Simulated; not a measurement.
**C₂H₂BrF₃: up Jacob's ladder to CCSD(T)**

Aim: compute C₂H₂BrF₃ with functionals from several rungs and with coupled cluster. The yardstick is the atomisation energy at the CCSD(T) limit.

Program: an electronic-structure code, Gaussian basis. Level of theory: functionals in def2-TZVPP, the program's frozen cores in correlated methods. These are calculated values, not measurements.

The runs, in order: LDA (SPW92), PBE-D4, revPBE-D4, BLYP-D4, r2SCAN-D4, B97M-V, PBE0-D4, B3LYP-D4, r2SCANh-D4, r2SCAN0-D4, HSE06-D4, BHLYP-D4, CAM-B3LYP-D4, LC-ωPBE, ωB97X-V, ωB97M-V, B2PLYP, PBE-QIDH; CCSD(T)/def2-SVP; CCSD(T)/def2-TZVPP; MP2/def2-QZVPP; extrapolation to the limit; RPA on PBE.

### 1 Structure used throughout

An earlier PBE0-D4 in a triple-zeta def2 set relaxation fixed the geometry.

8 atoms, charge 0, spin multiplicity 1.

Atoms are counted from 1 here; the program's logs count them from 0.

Bond lengths: F1–C2 1.332 Å, C2–F3 1.332 Å, C2–F4 1.342 Å, C2–C5 1.510 Å, C5–Br6 1.922 Å, C5–H7 1.087 Å, C5–H8 1.087 Å. Angles: F1–C2–F3 108.0°, F1–C2–F4 107.6°, F1–C2–C5 112.4°, F3–C2–F4 107.6°, F3–C2–C5 112.4°, F4–C2–C5 108.5°, C2–C5–Br6 112.3°, C2–C5–H7 108.9°, C2–C5–H8 108.9°, Br6–C5–H7 108.2°, Br6–C5–H8 108.2°, H7–C5–H8 110.4°.

### 2 LDA

This LDA is Slater exchange with PW92 correlation.

The input, in.yaml:

```yaml
crystal:
  periodic: [false, false, false]
  atoms:
    - {symbol: F, position_ang: [-0.605161, -1.093759, 1.199251]}
    - {symbol: C, position_ang: [0.265514, -0.656683, 0.290994]}
    - {symbol: F, position_ang: [1.425961, -0.434133, 0.905724]}
    - {symbol: F, position_ang: [0.459252, -1.647092, -0.594060]}
    - {symbol: C, position_ang: [-0.236406, 0.558890, -0.450681]}
    - {symbol: Br, position_ang: [-0.551837, 2.050511, 0.720001]}
    - {symbol: H, position_ang: [-1.173556, 0.309337, -0.942138]}
    - {symbol: H, position_ang: [0.508435, 0.855629, -1.184994]}
basis:
  gaussian: {orbitals: def2-TZVPP}
hamiltonian: {xc: lda}
output: {orbitals: {seedname: orbitals}}
```

Started as:

```
> dft run in.yaml --threads 4 --pin off --events-out ev --progress --plain --max-ram 10444MiB
```

The runs that follow: PBE-D4 (GGA); revPBE-D4 (GGA); BLYP-D4 (GGA); r2SCAN-D4 (meta-GGA); B97M-V (meta-GGA); B3LYP-D4 (hybrid); r2SCANh-D4 (hybrid); r2SCAN0-D4 (hybrid); HSE06-D4 (hybrid); BHLYP-D4 (hybrid); CAM-B3LYP-D4 (range-separated); LC-ωPBE (range-separated); ωB97X-V (range-separated); ωB97M-V (range-separated); B2PLYP (double hybrid); PBE-QIDH (double hybrid); CCSD(T) in def2-SVP; CCSD(T) in def2-TZVPP; MP2 in def2-QZVPP; RPA on PBE orbitals.

Q: Predict the results of all the runs planned. Wanted: atomisation energy, CCSD(T)/CBS; farthest beyond LDA; mean size of error, GGA; mean size of error, meta-GGA; mean size of error, hybrid; mean size of error, range-separated; mean size of error, double hybrid; gap, smallest and largest; T1 diagnostic.

The runs gave:

| quantity | value |
| --- | --- |
| atomisation energy, CCSD(T)/CBS | 3024.9 kJ/mol |
| functionals within 30.2 kJ/mol (1.0 %) | revPBE-D4, BLYP-D4, r2SCAN-D4, B97M-V, PBE0-D4, r2SCANh-D4, HSE06-D4, CAM-B3LYP-D4, LC-ωPBE, ωB97X-V, ωB97M-V, PBE-QIDH |
| farthest beyond LDA | BHLYP-D4 (-174.9 kJ/mol) |
| mean size of error, GGA | 47.5 kJ/mol |
| mean size of error, meta-GGA | 14.6 kJ/mol |
| mean size of error, hybrid | 55.3 kJ/mol |
| mean size of error, range-separated | 7.2 kJ/mol |
| mean size of error, double hybrid | 29.4 kJ/mol |
| gap, smallest and largest | 5.53 eV (LDA (SPW92)), 13.23 eV (LC-ωPBE) |
| T1 diagnostic | 0.0101 |
| triples share of the correlation energy | 3.3 % |

**Reading.** The LDA atomisation energy is off by 624.9 kJ/mol (21 %): it overbinds. PBE-D4 is off by +128.1 kJ/mol. Double hybrids carry the basis error of their MP2 part in triple zeta, and no dispersion term here, so their miss is partly the set-up's. The rungs range-separated, meta-GGA, double hybrid miss on average by less than the doubt on the reference (30.2 kJ/mol), so they tie. Misses under about 30.2 kJ/mol are within the doubt on the reference itself, which lacks core-valence correlation, relativity and higher excitations, and its outer-core shells are covered unevenly. All levels share the lack of spin-orbit coupling, which lowers the free heavy atoms and so the true binding. Hartree-Fock recovers 69 % of the binding; the rest is correlation. CCSD(T) in def2-SVP is off by -155.7 kJ/mol, more than most functionals: a good method in a small basis is no reference. Orbital gaps span 5.5 to 13.2 eV; exact exchange widens them. Against the measured enthalpy of formation, CCSD(T)/CBS is off by -28.5 kJ/mol and PBE-D4 by -156.6 kJ/mol. Left out at every level are anharmonicity, which would lower the calculated values a little, and the spin-orbit lowering of the F, C, Br atoms, which would raise them by several kJ/mol an atom or more for Cl, Br and I; core-valence correlation, missing in the reference, would lower it. Correlated methods include outer-core shells of Br, which these sets cover unevenly.

**Sources of the measured values.**

From CRC Handbook of Chemistry and Physics, for the gas of C2H2BrF3 at 298.15 K: enthalpy of formation -694.5 kJ/mol.

Run times: 23 of the runs behind this (inputs of 8 atoms) took 1.7 s to 3.6 min of wall time each (median 6.5 s), on 4 threads of Intel Xeon at 2.7 GHz. For example: revPBE-D4/def2-TZVPP single point, 2.5 s; LC-wPBE/def2-TZVPP single point, 3.4 s; CAM-B3LYP-D4/def2-TZVPP single point, 5 s; B3LYP-D4/def2-TZVPP single point, 6.5 s; CCSD(T)/def2-SVP single point, 12 s; CCSD(T)/def2-TZVPP single point, 3.6 min. This isn't a like-for-like benchmark. The hosts were shared, so the times are rough. The program was a development build.
